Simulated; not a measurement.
**SrMn3Cd: one candidate of a structure search**

Where does this trial cell of SrMn3Cd go when cell and atoms are let free?

Computed with an electronic-structure code (DFT PBE, scalar-relativistic, plane waves, PAW, unless a step's input says otherwise).

1 further run of the same task is left out (it didn't finish). Runs told in other sessions of the task aren't counted.

## (1) The structure to begin with

The structure is cubic, space group Pm-3m (No. 221). Conventional cell: a = 4.728 Å, b = 4.728 Å, c = 4.728 Å, α = 90.00°, β = 90.00°, γ = 90.00°. Around Sr (site symmetry m-3m) lie 12 Mn at 3.34 Å. Mn (site symmetry 4/mmm) is surrounded by 2 Cd at 2.36 Å. Cd (site symmetry m-3m) has 6 Mn at 2.36 Å in its first shell of neighbours.

As a file:

```
Sr Mn Cd
1.0
     4.72832    0.00000    0.00000
     0.00000    4.72832    0.00000
     0.00000    0.00000    4.72832
Sr Mn Cd
1 3 1
Direct
  0.00000 0.00000 0.00000
  0.00000 0.50000 0.50000
  0.50000 0.00000 0.50000
  0.50000 0.50000 0.00000
  0.50000 0.50000 0.50000
```

The cell is invented: species swapped into a database cell of Sm3AlC (Pm-3m, No. 221), with Mn on the Sm sites, Sr on the Al sites and Cd on the C sites. Its size is a rough estimate.

## (2) Probe: one point on a coarse mesh

File input.yaml:

```yaml
crystal:
  lattice:
    - [4.72832443, 0.0, 0.0]
    - [0.0, 4.72832443, 0.0]
    - [0.0, 0.0, 4.72832443]
  atoms:
    - { symbol: Sr, position: [0.0, 0.0, 0.0] }
    - { symbol: Mn, position: [0.0, 0.5, 0.5], spin: 4.0 }
    - { symbol: Mn, position: [0.5, 0.0, 0.5], spin: 4.0 }
    - { symbol: Mn, position: [0.5, 0.5, 0.0], spin: 4.0 }
    - { symbol: Cd, position: [0.5, 0.5, 0.5] }
basis:
  ecutwfc: 420
kpoints:
  mp_grid: { grid: [4, 4, 4] }
hamiltonian:
  xc: pbe
scf:
  occupations: { method: gaussian, width: 0.1 }
  lower_state_search: "off"
output:
  forces: true
  stress: true
  eigenvalues: true
  populations: true
magnetization:
  spin_polarized: true
```

Run with:

```sh
$ dft run input.yaml --threads 1 --pin off --max-ram 2560MiB --backend cpu --events-out ev --progress --plain --runs-dir out
```

What it wrote, shortened:

```text
Warning: RAYON_NUM_THREADS=1 ignored (pool sized by the plan → 1); use --threads N
[...]
Pseudopotentials: kind: paw
Pseudopotential: Sr, paw, valence charge 10, recommended cutoff 420 eV (normal), Sr.paw
Pseudopotential: Mn, paw, valence charge 15, recommended cutoff 420 eV (normal), Mn.paw
Pseudopotential: Cd, paw, valence charge 20, recommended cutoff 420 eV (normal), Cd.paw
Functional definition: PBE
[...]
Crystal: 5 atoms, lattice volume = 105.711 Å³
Basis set: ecut = 420 eV, 2103 PW (Γ), exchange–correlation on 64×64×64 points (8 copies of the dense FFT grid, shifted against one another)
Bands: 53, of which v1, the nominal top of the filled ones, is band 38 counted from 1 (37 counted from 0)
Symmetry: 48 space group operations
Space group: Pm-3m (ITA 221), of the structure as read, at distance tolerance 4.7e-5 Å
Magnetic group: BNS 221.92 (UNI 1594), of the structure as read, at distance tolerance 4.7e-5 Å
k-points: 10 of 64
[...]
Starting moments: Σ|m| = 12 μB on 3 of 5 sites
[...]
SCF iter   1: F=—  HF=-23490.662026 eV  |F-HF|=—  |Δ(HF+E_count)|=         —  Δρ=3.79e-2 (↑2.92e-2 ↓3.79e-2)  dr2=5.33e0  dr2_m=8.52e-2  M=11.672 μB ∫|m|=12.022 μB  β_m=0.30  ethr=3.10e-3  ⟨swp⟩=8.9  Hψ=4670  notcnv=0  defer=4
[...]
spin=Collinear: Kerker preconditioning applied to the charge; magnetization (m = ρ↑ − ρ↓) channel mixes plain (no charge-response kernel on spin).
[...]
SCF converged after 11 iterations
Magnetization: 11.6796 μB (43.3398 up, 31.6602 down)
Absolute magnetization: 12.2387 μB (∫|ρ↑−ρ↓|, with the PAW one-centre terms)
Spin contamination: 0.4530 ħ² per cell (⟨S²⟩ above its minimum at these occupations)
Per-site moments (μB) at R_I (Å): [(-0.05492643715355748, 1.3791649855924946), (3.576519356946455, 0.9752169136875), (3.5765193569464557, 0.9752169136875), (3.5765193569464557, 0.9752169136875), (0.07561700872655774, 0.9752169136875)]
Free energy (F): -23489.540449 eV
[...]
E sigma→0 (E₀):  -23489.536122 eV
Entropy (-TS):   -0.008655 eV (-1.731 meV/atom)
Fermi energy:    11.735173 eV
[...]
--- Forces (eV/Å), atoms counted from 1 ---
  atom   1  Sr    -0.00000000     0.00000000     0.00000000
  atom   2  Mn     0.00000000     0.00000000     0.00000000
  atom   3  Mn    -0.00000000    -0.00000000     0.00000000
  atom   4  Mn     0.00000000    -0.00000000     0.00000000
  atom   5  Cd     0.00000000    -0.00000000    -0.00000000
[...]
--- Stress (GPa, compression-positive) ---
       16.299001       0.000000       0.000000
        0.000000      16.299001       0.000000
        0.000000       0.000000      16.299001
  P = ⅓ Tr σ = 16.2990 GPa (162.990 kbar)
--- Band table (eV; the first three rows and the last of 20) ---
[...]
--- Löwdin populations: 5 sites ---
  site symbol       q [e]    m [muB]
     0     Sr      8.9932    -0.0702
     1     Mn     15.0259     4.0472
     2     Mn     15.0259     4.0472
     3     Mn     15.0259     4.0472
     4     Cd     19.1863     0.0580
  spilling = 0.023239 (of n_electrons = 75.000000)
```

Wall time 20 s (1 thread of Intel Xeon at 2.50GHz (Skylake/Cascade Lake), shared host); peak memory 0.44 GiB.

By site:

| atom | moment in the atom's sphere (μB) | Löwdin electrons |
| --- | --- | --- |
| Sr1 | -0.05 | 8.99 |
| Mn2 | 3.58 | 15.03 |
| Mn3 | 3.58 | 15.03 |
| Mn4 | 3.58 | 15.03 |
| Cd5 | 0.08 | 19.19 |

The Löwdin counts miss 1.74 of the 75 electrons, which the atomic orbitals do not span, so they are no charges.

The probe gives pressure 16.3 GPa, largest force 0.00 eV/Å, gap on this mesh none (metal). A cheap, loose relaxation comes first.

## (3) Rough relaxation on the coarse mesh

Edit input.yaml of step 2 so:

```diff
@@ -27 +27,6 @@
   spin_polarized: true
+relax:
+  adjacent_minimum: "off"
+  f_tol: 0.04
+  max_steps: 70
+  cell: { stress_tol: 0.4 }
```

Run with:

```sh
$ dft run input.yaml --threads 1 --pin off --max-ram 2560MiB --backend cpu --events-out ev --progress --plain --runs-dir out
```

What it wrote:

```text
Warning: RAYON_NUM_THREADS=1 ignored (pool sized by the plan → 1); use --threads N
Engine: dft, x86_64-unknown-linux-gnu
[... 5 set-up lines as earlier in the session ...]
  parameter kappa = 0.804
  parameter beta = 0.06672455060314922
  exchange = pbe_x(kappa = kappa, mu = beta*pi^2/3)
  correlation = pbe_c(beta = beta)
Crystal: 5 atoms, lattice volume = 105.711 Å³
Basis set: ecut = 420 eV, 2103 PW (Γ), exchange–correlation on 64×64×64 points (8 copies of the dense FFT grid, shifted against one another)
Bands: 53, of which v1, the nominal top of the filled ones, is band 38 counted from 1 (37 counted from 0)
[... 2 set-up lines as earlier in the session ...]
Magnetic group: BNS 221.92 (UNI 1594), of the structure as read, at distance tolerance 4.7e-5 Å
k-points: 10 of 64
Non-local potential: Sr, projectors of the file, l = 0: 3, l = 1: 2, l = 2: 2
Non-local potential: Mn, projectors of the file, l = 0: 3, l = 1: 2, l = 2: 3, l = 3: 1
Non-local potential: Cd, projectors of the file, l = 0: 3, l = 1: 2, l = 2: 2, l = 3: 1
PAW form: soft (Blöchl's): semilocal exchange-correlation on the pseudo side does not see the compensation charge
PAW one-centre angular grid: Sr, 110 points (default); XC on 64 Gauss nodes
PAW one-centre angular grid: Mn, 590 points (default); XC on 64 Gauss nodes
PAW one-centre angular grid: Cd, 590 points (default); XC on 64 Gauss nodes
Initial density: superposition of atomic densities (chi_scale 0.1, normalization cell, long waves kept (reshape's long-wave potential 0.00 eV rms))
Starting moments: Σ|m| = 12 μB on 3 of 5 sites
Initial wavefunctions: pseudopotential atomic-orbital guess
Functional: x = pbe(κ = 0.804, μ = 0.2195149727645171), c = pbe(β = 0.06672455060314922)
SCF iter   1: F=—  HF=-23490.662026 eV  |F-HF|=—  |Δ(HF+E_count)|=         —  Δρ=3.79e-2 (↑2.92e-2 ↓3.79e-2)  dr2=5.33e0  dr2_m=8.52e-2  M=11.672 μB ∫|m|=12.022 μB  β_m=0.30  ethr=3.10e-3  ⟨swp⟩=8.9  Hψ=4670  notcnv=0  defer=4
preconditioner: auto → Kerker (q_TF=auto, 2.577 Å⁻¹)  [metal: Δε(μ)=0.036 eV  Ē_g=9.003 eV  σ=0.100 eV  W_gap=0.20  n_scr=26 (ndim 8)  ℏωp=23.1 eV  f_vac=0.000  D(μ)=2.72/eV (n_scr^D=18)]
spin=Collinear: Kerker preconditioning applied to the charge; magnetization (m = ρ↑ − ρ↓) channel mixes plain (no charge-response kernel on spin).
SCF iter   2: F=—  HF=-23489.845723 eV  |F-HF|=—  |Δ(HF+E_count)|=   8.16e-1  Δρ=1.91e-2 (↑1.25e-2 ↓1.91e-2)  dr2=1.45e0  dr2_m=3.62e-2  M=11.688 μB ∫|m|=12.087 μB  β_m=0.30  ethr=3.10e-3  ⟨swp⟩=2.0  Hψ=1784  notcnv=0  defer=93
Mixer restart at iter 2: flushing history
spin-set hold released at iteration 2 (the charge has settled, or the pull on large starting moments outlasts its swing): the magnetisation degrees of freedom join the quasi-Newton model from the next iteration; the mixer history was flushed
SCF iter   3: F=—  HF=-23489.647902 eV  |F-HF|=—  |Δ(HF+E_count)|=   1.98e-1  Δρ=1.20e-2 (↑8.50e-3 ↓1.20e-2)  dr2=6.09e-1  dr2_m=2.14e-2  M=11.685 μB ∫|m|=12.118 μB  β_m=0.55  ethr=1.93e-3  ⟨swp⟩=2.0  Hψ=1350  notcnv=0  defer=95
SCF iter   4: F=—  HF=-23489.539975 eV  |F-HF|=—  |Δ(HF+E_count)|=   1.08e-1  Δρ=3.36e-3 (↑3.19e-3 ↓3.36e-3)  dr2=4.27e-2  dr2_m=2.62e-3  M=11.681 μB ∫|m|=12.200 μB  β_m=0.71  ethr=8.13e-4  ⟨swp⟩=2.3  Hψ=1542  notcnv=0  defer=95
SCF iter   5: F=—  HF=-23489.540461 eV  |F-HF|=—  |Δ(HF+E_count)|=   4.86e-4  Δρ=7.52e-4 (↑6.17e-4 ↓7.52e-4)  dr2=2.19e-3  dr2_m=4.85e-5  M=11.679 μB ∫|m|=12.241 μB  β_m=0.85  ethr=5.69e-5  ⟨swp⟩=2.1  Hψ=1659  notcnv=0  defer=96
SCF iter   6: F=—  HF=-23489.540436 eV  |F-HF|=—  |Δ(HF+E_count)|=   2.43e-5  Δρ=2.20e-4 (↑1.62e-4 ↓2.20e-4)  dr2=1.70e-4  dr2_m=6.00e-6  M=11.680 μB ∫|m|=12.242 μB  β_m=0.93  ethr=2.93e-6  ⟨swp⟩=2.0  Hψ=1416  notcnv=0  defer=96
SCF iter   7: F=—  HF=-23489.540456 eV  |F-HF|=—  |Δ(HF+E_count)|=   1.95e-5  Δρ=1.54e-4 (↑1.54e-4 ↓5.97e-5)  dr2=3.86e-5  dr2_m=4.49e-6  M=11.680 μB ∫|m|=12.241 μB  β_m=0.95  ethr=2.27e-7  ⟨swp⟩=2.1  Hψ=1417  notcnv=0  defer=96
SCF iter   8: F=—  HF=-23489.540463 eV  |F-HF|=—  |Δ(HF+E_count)|=   7.53e-6  Δρ=1.58e-4 (↑1.58e-4 ↓1.44e-4)  dr2=7.57e-5  dr2_m=3.08e-7  M=11.679 μB ∫|m|=12.239 μB  β_m=0.95  ethr=5.15e-8  ⟨swp⟩=2.0  Hψ=1589  notcnv=0  defer=96
SCF iter   9: F=—  HF=-23489.540449 eV  |F-HF|=—  |Δ(HF+E_count)|=   1.40e-5  Δρ=3.50e-5 (↑3.50e-5 ↓2.48e-5)  dr2=2.74e-6  dr2_m=6.20e-8  M=11.680 μB ∫|m|=12.239 μB  β_m=0.97  ethr=5.15e-8  ⟨swp⟩=2.0  Hψ=1569  notcnv=0  defer=96
SCF iter  10: F=—  HF=-23489.540449 eV  |F-HF|=—  |Δ(HF+E_count)|=   1.75e-7  Δρ=1.20e-5 (↑1.20e-5 ↓7.53e-6)  dr2=3.32e-7  dr2_m=6.82e-9  M=11.680 μB ∫|m|=12.239 μB  β_m=0.99  ethr=3.66e-9  ⟨swp⟩=2.3  Hψ=1242  notcnv=0  defer=96
SCF iter  11: F=-23489.540449 eV  HF=-23489.540449 eV  |F-HF|=6.13e-9  |Δ(HF+E_count)|=   4.36e-8  Δρ=1.74e-6 (↑1.55e-6 ↓1.74e-6)  dr2=1.11e-8  dr2_m=3.50e-11  M=11.680 μB ∫|m|=12.239 μB  ethr=1.33e-10  ⟨swp⟩=10.9  Hψ=4958  notcnv=0
SCF 1 converged in 11 iterations: F = -23489.540449 eV  dr2 = 1.11e-8
relax step   1: F+E_penalty+E_count = -23489.54044918 eV  Δ(F+E_penalty+E_count) = +0.000e0 eV  max|allowed force component| = 7.447e-29 eV/Å  Δτ_max = 0.0000 Å  P = +16.299 GPa  Ω = 105.711 Å³  (11 SCF iters, dr2 threshold 1.00e-7 eV, accepted)
[... 21 lines left out ...]
relax step   2: F+E_penalty+E_count = -23490.52736062 eV  Δ(F+E_penalty+E_count) = -9.869e-1 eV  max|allowed force component| = 4.533e-29 eV/Å  Δτ_max = 0.0000 Å  P = +4.746 GPa  Ω = 121.938 Å³  energy of the carried Pulay correction = -4.466e-3 eV  (10 SCF iters, dr2 threshold 5.00e-7 eV, accepted)
[... 18 lines left out ...]
relax step   3: F+E_penalty+E_count = -23490.67987964 eV  Δ(F+E_penalty+E_count) = -1.525e-1 eV  max|allowed force component| = 1.064e-28 eV/Å  Δτ_max = 0.0000 Å  P = +1.387 GPa  Ω = 130.127 Å³  energy of the carried Pulay correction = -6.489e-3 eV  (10 SCF iters, dr2 threshold 5.00e-7 eV, accepted)
[... 15 lines left out ...]
relax step   4: F+E_penalty+E_count = -23490.69372557 eV  Δ(F+E_penalty+E_count) = -1.385e-2 eV  max|allowed force component| = 1.262e-28 eV/Å  Δτ_max = 0.0000 Å  P = -0.401 GPa  Ω = 135.246 Å³  energy of the carried Pulay correction = -7.684e-3 eV  (8 SCF iters, dr2 threshold 5.00e-7 eV, accepted)
[... 11 lines left out ...]
relax step   5: F+E_penalty+E_count = -23490.69552679 eV  Δ(F+E_penalty+E_count) = -1.801e-3 eV  max|allowed force component| = 2.516e-29 eV/Å  Δτ_max = 0.0000 Å  P = -0.010 GPa  Ω = 134.062 Å³  energy of the carried Pulay correction = -7.412e-3 eV  (6 SCF iters, dr2 threshold 4.03e-7 eV, accepted)
[... 13 lines left out ...]
relax step   6: F+E_penalty+E_count = -23490.71180608 eV  Δ(F+E_penalty+E_count) = -1.628e-2 eV  max|allowed force component| = 2.019e-29 eV/Å  Δτ_max = 0.0000 Å  P = +0.232 GPa  Ω = 134.062 Å³  stress off target by 2.32e-1 GPa  SCF on the basis re-selected at this cell (its energy is not comparable with the rows above)  (7 SCF iters)
basis re-selected at this cell: Δ(F+E_penalty+E_count) = -1.628e-2 eV, ΔP = +0.242 GPa vs the last step (what re-selecting the basis moved, of the pressure what is left beyond the Pulay correction that the steps carried, after the strain that the cell walked since its last selection, with what the two solves' SCF thresholds leave and, on support functions, any second-order correction that the steps lacked; it is no measure of the basis error at this ecutwfc). The dense FFT grid was sized anew with the basis: this SCF ran on 36×36×36 points, the steps before it on 32×32×32, so part of this shift can come from that change (see relax.cell in the input reference). This SCF's stress stands 2.32e-1 GPa from its target on what of the cell is left free (relax.cell.stress_tol is 4.00e-1 GPa) and its largest allowed force component is 2.02e-29 eV/Å (relax.f_tol is 4.00e-2 eV/Å): within both
SCF converged after 7 iterations
Magnetization: 12.1444 μB (43.5722 up, 31.4278 down)
Absolute magnetization: 13.0969 μB (∫|ρ↑−ρ↓|, with the PAW one-centre terms)
Spin contamination: 0.6467 ħ² per cell (⟨S²⟩ above its minimum at these occupations)
Per-site moments (μB) at R_I (Å): [(-0.11546117685089288, 1.4928323636444072), (3.9130393585310825, 1.0555918875077022), (3.9130393585310785, 1.0555918875077022), (3.913039358531078, 1.0555918875077024), (0.005588353261548168, 1.0555918875077022)]
Free energy (F): -23490.711806 eV
Harris-Foulkes:  -23490.711806 eV  (|F-HF|=8.26e-10)
Internal energy: -23490.683492 eV  (E = F + TS)
E sigma→0 (E₀):  -23490.697649 eV
Entropy (-TS):   -0.028314 eV (-5.663 meV/atom)
Fermi energy:    8.815086 eV
--- Per-component energies (eV) ---
  E_band       = -1602.918049
  E_kinetic    = 1644.176196
  E_local      = -13112.331937  (includes V_loc(G=0)·N_el)
  E_nonlocal   = 986.690598
  E_hartree    = 5591.962955
  E_xc         = -680.711772
  E_vxc        = -806.153807  (∫ρ·V_xc dr)
  E_paw        = -10692.611126  (= ΣΔE_a)
  E_vpaw       = -1499.222386  (= ΣTr[D̂ρ^β])
  E_aug_tail   = -0.000017  (compensation charges beyond the density's cutoff)
  E_ewald      = -7227.858390
  E_smearing   = -0.028314  (= −TS)
  E_closure    = 0.000000  (closes the sum)
  Σ components = -23490.711806   (vs F -23490.711806, Δ=0.00e0)
--- Forces (eV/Å), atoms counted from 1 ---
  atom   1  Sr    -0.00000000    -0.00000000     0.00000000
  atom   2  Mn    -0.00000000     0.00000000    -0.00000000
  atom   3  Mn     0.00000000    -0.00000000    -0.00000000
  atom   4  Mn     0.00000000    -0.00000000     0.00000000
  atom   5  Cd     0.00000000    -0.00000000    -0.00000000
  max |Σ_I F_I| component: 6.73e-29 eV/Å
--- Stress (GPa, compression-positive) ---
        0.231970       0.000000       0.000000
        0.000000       0.231970       0.000000
        0.000000       0.000000       0.231970
  P = ⅓ Tr σ = 0.2320 GPa (2.320 kbar)
--- Band table (eV; the first three rows and the last of 20) ---
  k-point 0 ↑: bands = ["-94.2605", "-72.6418", "-72.6412", "-72.6412", "-55.2900", "-55.2900", "-55.2900", "-41.4362", "-41.4362", "-41.4362", "-41.4354", "-41.4354", "-41.4354", "-41.3169", "-41.3169", "-41.3169", "-26.9732", "-8.9548", "-8.9548", "-8.9548", "-0.5742", "-0.5742", "-0.1725", "-0.1725", "-0.1725", "1.9983", "5.2166", "5.7136", "5.7136", "5.8609", "5.8609", "5.8609", "6.1768", "6.1768", "6.1768", "6.5584", "6.5629", "6.5629", "6.5629", "6.7299", "6.7299", "8.4112", "8.4112", "8.4112", "9.6119", "9.6119", "11.8622", "12.7961", "12.7961", "12.7961", "13.8349", "13.8349", "13.8349"]
[... 3 lines left out ...]
--- Relaxed structure (5 steps of the walk, 5 accepted, 1 SCFs on fresh bases) ---
  F+E_penalty+E_count = -23490.71180608 eV   max|allowed force component| = 2.019e-29 eV/Å   (the final SCF, on the basis selected at the relaxed cell)
  cell:  # Å, volume = 134.0622 Å³
    - [5.118021272764617, 3.859383052619734e-34, 3.8518598887744713e-34]
    - [3.859383052619734e-34, 5.118021272764617, 1.2839532962581572e-34]
    - [2.567906592516314e-34, 1.2839532962581572e-34, 5.118021272764619]
  atoms:
    - { symbol: Sr, position: [3.805874191636781e-35, 1.612298988707972e-36, 3.818602868341896e-37] }
    - { symbol: Mn, position: [-2.070531332688827e-35, 0.5, 0.5000000000000001] }
    - { symbol: Mn, position: [0.5, 5.515759696869804e-37, 0.5000000000000001] }
    - { symbol: Mn, position: [0.5, 0.5, -2.5457352456435677e-37] }
    - { symbol: Cd, position: [0.5, 0.5, 0.5000000000000001] }
--- Löwdin populations: 5 sites ---
  site symbol       q [e]    m [muB]
     0     Sr      9.0276    -0.1474
     1     Mn     14.9159     4.2925
     2     Mn     14.9159     4.2925
     3     Mn     14.9159     4.2925
     4     Cd     19.2900     0.0103
  spilling = 0.025795 (of n_electrons = 75.000000)
```

It took 1.9 min on 1 thread of Intel Xeon at 2.50GHz (Skylake/Cascade Lake), shared host; peak memory 0.51 GiB.

The steps of the relaxation:

| step | E - E(step 1) (eV/cell) | largest force component (eV/Å) | pressure (GPa) | volume (Å³) |
| --- | --- | --- | --- | --- |
| 1 | 0.0000 | 0.0000 | 16.30 | 105.71 |
| 2 | -0.9869 | 0.0000 | 4.75 | 121.94 |
| 3 | -1.1394 | 0.0000 | 1.39 | 130.13 |
| 4 | -1.1533 | 0.0000 | -0.40 | 135.25 |
| 5 | -1.1551 | 0.0000 | -0.01 | 134.06 |
| 6 | -1.1714 | 0.0000 | 0.23 | 134.06 |

Step 1 is the start. Step 6 repeats the geometry before it on a plane-wave basis chosen anew for that cell, so its energy need not be comparable with the rows above.

|  | before | after | change |
| --- | --- | --- | --- |
| a (Å) | 4.728 | 5.118 | +8.2 % |
| b (Å) | 4.728 | 5.118 | +8.2 % |
| c (Å) | 4.728 | 5.118 | +8.2 % |
| volume (Å³/atom) | 21.14 | 26.81 | +26.8 % |
| shortest distance (Å) | 2.364 | 2.559 | +8.2 % |
| space group (0.01 Å) | Pm-3m | Pm-3m | same |

The run keeps the 48 symmetry operations of the start, so it could not have lowered the symmetry.

By site:

| atom | moment in the atom's sphere (μB) | Löwdin electrons |
| --- | --- | --- |
| Sr1 | -0.12 | 9.03 |
| Mn2 | 3.91 | 14.92 |
| Mn3 | 3.91 | 14.92 |
| Mn4 | 3.91 | 14.92 |
| Cd5 | 0.01 | 19.29 |

The Löwdin counts miss 1.93 of the 75 electrons, which the atomic orbitals do not span, so they are no charges.

(Part 1 of 2 ends here.)
